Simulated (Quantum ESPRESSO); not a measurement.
Runs of Quantum ESPRESSO 7.5 on MoRh. The structure is hexagonal, space group P-6m2 (No. 187). Conventional cell: a = 2.795 Å, b = 2.795 Å, c = 4.437 Å, α = 90.00°, β = 90.00°, γ = 120.00°. Rh (site symmetry -6m2) has 6 Mo at 2.74 Å and 6 Rh at 2.80 Å as nearest neighbours. Mo (site symmetry -6m2) is surrounded by 6 Rh at 2.74 Å and 6 Mo at 2.80 Å. The cell comes from a database or a generator and needn't be the stable form of this composition.

```csv
task,level,potentials or basis,cell,k mesh,cutoff (eV),SCF threshold,form of the LDA correlation,symmetry,mesh quality,gap on the mesh (eV),pressure (GPa),V0 of scaled cells (Å³/atom),B0 (GPa)
single point,PBEsol,GBRV 1.5 PBEsol,as given,11 × 11 × 6,612,4e-10 Ry,-,-,not flagged,none,-12.8,-,-
band structure,PBEsol,GBRV 1.5 PBEsol,as given,11 × 11 × 6,612,4e-10 Ry,-,-,not flagged,none,-12.8,-,-
equation of state,PBEsol,GBRV 1.5 PBEsol,as given,11 × 11 × 6,612,4e-10 Ry,-,-,not flagged,-,-,(a),291
equation of state,r2SCAN,SG15 PBE 1.2,as given,7 × 7 × 4,952,1e-08 Ry,-,off,coarse,-,-,14.50,287
single point,PBEsol,GBRV 1.5 PBEsol,"atoms moved at random, drawn with an rms of 0.05 Å",11 × 11 × 6,612,4e-10 Ry,-,-,not flagged,none,-12.5,-,-
```

Alike in all rows: no spin polarisation; smearing fermi-dirac 0.05 eV.

**Question.** Estimate the missing entries.

**Answer.** (a) 14.31.

Caveats: some runs use coarse meshes; the cell was scaled at fixed shape and fractional positions, which overstates the stiffness of a crystal with free parameters, most of all of layers and chains (some runs); the potentials were made for another functional, which shifts forces and pressure (some runs).

A k mesh can miss the band edges, and the runs leave out spin-orbit coupling on Mo, Rh.

A gap of «none» marks a metal or a gap under the smearing width.

Wall-clock times with 2 atoms in the input: PBEsol band structure, 26 s; PBEsol single point (2 runs), 18 to 64 s each; PBEsol equation of state, 1.8 min; r2SCAN equation of state, 23 min. They ran on 2 MPI ranks of Arm Neoverse V2. Launch command of the longest: `OMP_NUM_THREADS=1 mpirun -n 2 pw.x -nk 2 -in pw.in > pw.out`. The times give a sense of scale, and aren't a controlled comparison. The hosts were shared with other jobs, which can slow a run.
